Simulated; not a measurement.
# NaGeH (singlet): wave-function methods side by side at angle Na2–Ge1–H3 = 87.9°, cc-pVDZ

Aim: climb from Hartree-Fock through coupled cluster and multireference methods for NaGeH (singlet) at one geometry and basis, and see what each rung misses.

Computed with an electronic-structure code, Gaussian basis. Level: cc-pVDZ, core rule «outside noble gas», up to 19 orbitals frozen.

Plan: UHF; CCSD(T) on RHF; CCSD(T) on UHF; BCCD(T) on RHF; CISD; CCSDT(Q) on RHF; CCSDT(Q) on UHF; CCSDTQ on RHF; CASSCF and MRCISD+Q, 2 electrons in 2 orbitals; CASSCF and NEVPT2, 2 electrons in 2 orbitals.

28 further runs of the same task are left out: 16 for a known fault of the program, 10 that didn't finish, 2 set aside as unsound or not needed. Runs told in other sessions of the task aren't counted.

### Step 1. What is computed

The geometry derives from a PBE0/def2-TZVP stationary point (not a proven minimum). One angle is set to the value named; bond lengths are kept. No spin-orbit coupling is included. The filled d shell of Ge may be among the frozen orbitals whatever the setting's name suggests.

3 atoms, charge 0, spin multiplicity 1.

Atoms are counted from 1 here; the program's logs count them from 0.

Bond lengths: Ge1–H3 1.609 Å.

As a file:

```mol
GeHNa
  3D, bonds by distance, orders not assigned

  3  1  0  0  0  0  0  0  0  0999 V2000
    0.0000   -0.0143    0.6887 Ge  0  0
    0.0000   -0.0247   -2.2033 Na  0  0
    0.0000    1.5934    0.6239 H   0  0
  1  3  8  0
M  END
```

In the tables R marks a restricted determinant and U an unrestricted one; 'pair' is the active space of 2 electrons in 2 orbitals; energies count from the table's Hartree-Fock row.

### Step 2. UHF

Contents of in.yaml:

```yaml
crystal:
  periodic: [false, false, false]
  atoms:
    - {symbol: Ge, position_ang: [0.000000, -0.014299, 0.688675]}
    - {symbol: Na, position_ang: [0.000000, -0.024680, -2.203337]}
    - {symbol: H, position_ang: [0.000000, 1.593421, 0.623943]}
basis:
  gaussian: {orbitals: cc-pVDZ}
magnetization: {spin_polarized: true, initial_magnetization: 0}
hamiltonian: {xc: hf}
output: {orbitals: {seedname: orbitals}}
```

On the command line:

```bash
$ dft run in.yaml --threads 1 --pin off --events-out ev --progress --plain --max-ram 2393MiB
```

The log of the run:

```text
Functional definition: HF
  name "HF"
  cite "Fock, Z. Phys. 61, 126 (1930) doi:10.1007/BF01340294"
  parent pbe
  exchange = exact_x
  correlation = 0
540 factors; integrals over basis functions are off by at most 1.1e-3 eV
mean field evaluation 1: about -60891.2286 eV, gradient 3.5e0 eV
mean field evaluation 2: about -60891.2350 eV, gradient 3.5e0 eV
mean field evaluation 4: about -60891.4097 eV, gradient 2.4e-1 eV
mean field evaluation 8: about -60891.4114 eV, gradient 2.2e-5 eV
mean field evaluation 16: about -60891.8621 eV, gradient 7.3e-1 eV
mean field evaluation 32: about -60891.3081 eV, gradient 1.7e0 eV
mean field evaluation 64: about -60891.4114 eV, gradient 5.9e-6 eV
mean field evaluation 96: about -60891.8717 eV, gradient 1.8e-1 eV
mean field evaluation 128: about -60891.7092 eV, gradient 1.7e-3 eV
mean field -60891.87710384 eV, -2237.7352095692 hartree, gradient 1.7e-5 eV, S^2 0.908590; 9 other end points of the search recorded, 0 dependent functions left out
reference -60891.87710384 eV, -2237.7352095692 hartree; 22, 22 occupied and 28, 28 virtual orbitals, 540 factors
Total energy: -60891.87710384 eV, -2237.7352095692 hartree
```

Run time: 2.9 s. Hardware: 1 thread of Arm Neoverse V1, shared host.

From the report: ⟨S²⟩ of the determinant 0.909 (pure singlet: 0.00). The determinant of HF (⟨S²⟩ 0.91) is far from a pure spin state, so its energy mixes those of several spin states; that is harmless only where they are near-degenerate.

The unrestricted solution breaks the spin symmetry, so the restricted determinant is unstable here.

### Step 3. CCSD(T) on RHF

Edit in.yaml of step 2 so:

```diff
@@ -8,4 +8,4 @@
   gaussian: {orbitals: cc-pVDZ}
-magnetization: {spin_polarized: true, initial_magnetization: 0}
-hamiltonian: {xc: hf}
-output: {orbitals: {seedname: orbitals}}
+magnetization: {spin_polarized: false}
+correlation: {method: ccsd_t, electrons: outside_noble_gas}
+output: {forces: true}
```

The command is unchanged.

The log of the run (excerpt; [...] marks lines left out):

```text
Functional definition: HF
  name "HF"
  cite "Fock, Z. Phys. 61, 126 (1930) doi:10.1007/BF01340294"
  parent pbe
[...]
540 factors; integrals over basis functions are off by at most 1.1e-3 eV
[...]
mean field -60891.41136461 eV, -2237.7180939683 hartree, gradient 2.9e-6 eV, S^2 0.000000; 4 other end points of the search recorded, 0 dependent functions left out; unrestricted orbitals would lower it
determinant -60891.41136461 eV, -2237.7180939683 hartree, with singles and doubles -60894.42632221 eV, -2237.8288916164 hartree
determinant -60889.88212836 eV, -2237.6618955729 hartree, with singles and doubles -60892.66192216 eV, -2237.7640511108 hartree
19 core orbitals not correlated: weight in the atoms' cores, before any rotation towards them, 1.000 or more for the frozen orbitals, at most 0.000 for the correlated occupied ones
reference -60891.41136461 eV, -2237.7180939683 hartree; 3, 3 occupied and 28, 28 virtual orbitals, 540 factors
second order -2.32132053 eV of doubles, -0.00000000 eV of singles
cycle   1  -3.00037570 eV  change   -2.2e-2 eV  update   2.1e-2
[...]
cycle  14  -3.00741601 eV  change   -1.9e-7 eV  update   5.1e-7
perturbative correction -0.09060485 eV, -0.0033296667 hartree
[...]
Total energy: -60894.50938547 eV, -2237.8319441349 hartree
Atom 0 at     0.000000    -0.014299     0.688675 Å, force     0.000000    -0.097669     0.228737 eV/Å
Atom 1 at     0.000000    -0.024680    -2.203337 Å, force    -0.000000     0.012033    -0.202338 eV/Å
Atom 2 at     0.000000     1.593421     0.623943 Å, force    -0.000000     0.085636    -0.026400 eV/Å
Dipole moment:    -0.000000    -0.061753    -1.025612 e Å
```

Wall time 2.5 s (1 thread of Arm Neoverse V1, shared host).

From the report: correlation -3.0980 eV; T1 0.020; largest double amplitude 0.09.

### Step 4. CCSD(T) on UHF

Edit in.yaml of step 3 so:

```diff
@@ -8,3 +8,3 @@
   gaussian: {orbitals: cc-pVDZ}
-magnetization: {spin_polarized: false}
+magnetization: {spin_polarized: true, initial_magnetization: 0}
 correlation: {method: ccsd_t, electrons: outside_noble_gas}
```

Same command.

The log of the run (excerpt; [...] marks lines left out):

```text
Functional definition: HF
  name "HF"
  cite "Fock, Z. Phys. 61, 126 (1930) doi:10.1007/BF01340294"
  parent pbe
[...]
540 factors; integrals over basis functions are off by at most 1.1e-3 eV
[...]
mean field -60891.87710384 eV, -2237.7352095692 hartree, gradient 2.9e-6 eV, S^2 0.908593; 28 other end points of the search recorded, 0 dependent functions left out
determinant -60891.87710384 eV, -2237.7352095692 hartree, with singles and doubles -60894.48337224 eV, -2237.8309881665 hartree
determinant -60891.70921222 eV, -2237.7290396662 hartree, with singles and doubles -60894.29421507 eV, -2237.8240367689 hartree
determinant -60889.91526985 eV, -2237.6631134999 hartree, with singles and doubles -60892.72757577 eV, -2237.7664638364 hartree
determinant -60889.79458295 eV, -2237.6586783381 hartree, with singles and doubles -60892.36824067 eV, -2237.7532585149 hartree
[...]
19 core orbitals not correlated: weight in the atoms' cores, before any rotation towards them, 1.000 or more for the frozen orbitals, at most 0.000 for the correlated occupied ones
reference -60891.87710384 eV, -2237.7352095692 hartree; 3, 3 occupied and 28, 28 virtual orbitals, 540 factors
second order -1.96693746 eV of doubles, -0.00000000 eV of singles
cycle   1  -2.60929682 eV  change    4.0e-7 eV  update   4.6e-6
[...]
cycle   8  -2.60929510 eV  change    4.9e-8 eV  update   1.2e-7
perturbative correction -0.07858070 eV, -0.0028877874 hartree
[...]
Total energy: -60894.56497964 eV, -2237.8339871830 hartree
Atom 0 at     0.000000    -0.014299     0.688675 Å, force     0.000000    -0.122099     0.007033 eV/Å
Atom 1 at     0.000000    -0.024680    -2.203337 Å, force    -0.000000    -0.001911    -0.005442 eV/Å
Atom 2 at     0.000000     1.593421     0.623943 Å, force    -0.000000     0.124010    -0.001591 eV/Å
Dipole moment:     0.000000    -0.055641    -1.343187 e Å
```

Wall time 22 s (1 thread of Arm Neoverse V1, shared host).

From the report: ⟨S²⟩ of the determinant 0.909 (pure singlet: 0.00); correlation -2.6879 eV; T1 0.055; largest double amplitude 0.05. The determinant of CCSD(T) (⟨S²⟩ 0.91) is far from a pure spin state, so its energy mixes those of several spin states; high orders of coupled cluster remove much of that, low ones don't.

### Step 5. BCCD(T) on RHF

Edit in.yaml of step 4 so:

```diff
@@ -8,4 +8,3 @@
   gaussian: {orbitals: cc-pVDZ}
-magnetization: {spin_polarized: true, initial_magnetization: 0}
-correlation: {method: ccsd_t, electrons: outside_noble_gas}
-output: {forces: true}
+magnetization: {spin_polarized: false}
+correlation: {method: bccd_t, electrons: outside_noble_gas}
```

Launched as before.

The log of the run (excerpt; [...] marks lines left out):

```text
Functional definition: HF
  name "HF"
  cite "Fock, Z. Phys. 61, 126 (1930) doi:10.1007/BF01340294"
  parent pbe
[...]
540 factors; integrals over basis functions are off by at most 1.1e-3 eV
[...]
mean field -60891.41136461 eV, -2237.7180939683 hartree, gradient 2.9e-6 eV, S^2 0.000000; 4 other end points of the search recorded, 0 dependent functions left out; unrestricted orbitals would lower it
determinant -60891.41136461 eV, -2237.7180939683 hartree, with singles and doubles -60894.42632221 eV, -2237.8288916164 hartree
determinant -60889.88212836 eV, -2237.6618955729 hartree, with singles and doubles -60892.66192216 eV, -2237.7640511108 hartree
19 core orbitals not correlated: weight in the atoms' cores, before any rotation towards them, 1.000 or more for the frozen orbitals, at most 0.000 for the correlated occupied ones
reference -60891.41136461 eV, -2237.7180939683 hartree; 3, 3 occupied and 28, 28 virtual orbitals, 540 factors
second order -2.32132053 eV of doubles, -0.00000000 eV of singles
cycle   1  -2.99858897 eV  change   -2.0e-2 eV  update   2.0e-2
[...]
cycle  12  -3.00536412 eV  change   -2.0e-6 eV  update   3.5e-6
perturbative correction -0.09218197 eV, -0.0033876250 hartree
Total energy: -60894.50891071 eV, -2237.8319266878 hartree
```

It took 1.8 s on 1 thread of Arm Neoverse V1, shared host.

From the report: correlation -3.0975 eV; largest double amplitude 0.09.

### Step 6. CISD

Edit in.yaml of step 5 so:

```diff
@@ -8,3 +8,2 @@
   gaussian: {orbitals: cc-pVDZ}
-magnetization: {spin_polarized: false}
-correlation: {method: bccd_t, electrons: outside_noble_gas}
+correlation: {active_space: {ras: {orbitals: [3, 0, 28], electrons: 6, max_holes: 2, max_particles: 2}, fixed_orbitals: true}}
```

The command is unchanged.

The log of the run:

```text
Functional definition: HF
  name "HF"
  cite "Fock, Z. Phys. 61, 126 (1930) doi:10.1007/BF01340294"
  parent pbe
  exchange = exact_x
  correlation = 0
540 factors; integrals over basis functions are off by at most 1.1e-3 eV
mean field evaluation 1: about -60891.2286 eV, gradient 5.0e0 eV
mean field evaluation 2: about -60891.2350 eV, gradient 5.0e0 eV
mean field evaluation 4: about -60891.4097 eV, gradient 3.4e-1 eV
mean field evaluation 8: about -60891.4114 eV, gradient 5.2e-4 eV
mean field evaluation 16: about -60889.8821 eV, gradient 8.5e-3 eV
mean field evaluation 32: about -60890.6164 eV, gradient 1.9e0 eV
mean field -60891.41136461 eV, -2237.7180939683 hartree, gradient 2.9e-6 eV, S^2 0.000000; 4 other end points of the search recorded, 0 dependent functions left out
reference -60891.41136461 eV, -2237.7180939683 hartree; 22, 22 occupied and 28, 28 virtual orbitals, 540 factors
state -60894.25280110 eV, -2237.8225148335 hartree
Total energy: -60894.25280110 eV, -2237.8225148335 hartree
```

It took 1.4 s on 1 thread of Arm Neoverse V1, shared host.

From the report: 5,335 determinants.

### Step 7. CCSDT(Q) on RHF

Edit in.yaml of step 6 so:

```diff
@@ -8,2 +8,3 @@
   gaussian: {orbitals: cc-pVDZ}
-correlation: {active_space: {ras: {orbitals: [3, 0, 28], electrons: 6, max_holes: 2, max_particles: 2}, fixed_orbitals: true}}
+magnetization: {spin_polarized: false}
+correlation: {method: ccsdt_q, electrons: outside_noble_gas}
```

Launched as before.

The log of the run (excerpt; [...] marks lines left out):

```text
Functional definition: HF
  name "HF"
  cite "Fock, Z. Phys. 61, 126 (1930) doi:10.1007/BF01340294"
  parent pbe
[...]
967 factors; integrals over basis functions are off by at most 2.1e-7 eV
[...]
mean field -60891.41143379 eV, -2237.7180965109 hartree, gradient 2.9e-6 eV, S^2 0.000000; 4 other end points of the search recorded, 0 dependent functions left out; unrestricted orbitals would lower it
[...]
determinant -60891.41143379 eV, -2237.7180965109 hartree, with singles and doubles -60894.42640202 eV, -2237.8288945494 hartree
determinant -60889.88220329 eV, -2237.6618983264 hartree, with singles and doubles -60892.66200494 eV, -2237.7640541529 hartree
19 core orbitals not correlated: weight in the atoms' cores, before any rotation towards them, 1.000 or more for the frozen orbitals, at most 0.000 for the correlated occupied ones
reference -60891.41143379 eV, -2237.7180965109 hartree; 3, 3 occupied and 28, 28 virtual orbitals, 967 factors
second order -2.32133872 eV of doubles, -0.00000000 eV of singles
cycle   1  -2.76786338 eV  change   -4.5e-1 eV  update   7.8e-2
[...]
cycle  21  -3.11932483 eV  change   -4.5e-8 eV  update   3.7e-7
perturbative correction -0.00793789 eV, -0.0002917122 hartree
Total energy: -60894.53869652 eV, -2237.8330212962 hartree
```

It took 3.8 s on 1 thread of Arm Neoverse V1, shared host.

From the report: correlation -3.1273 eV; T1 0.024; largest double amplitude 0.11.

(Continued in part 2 of 2.)
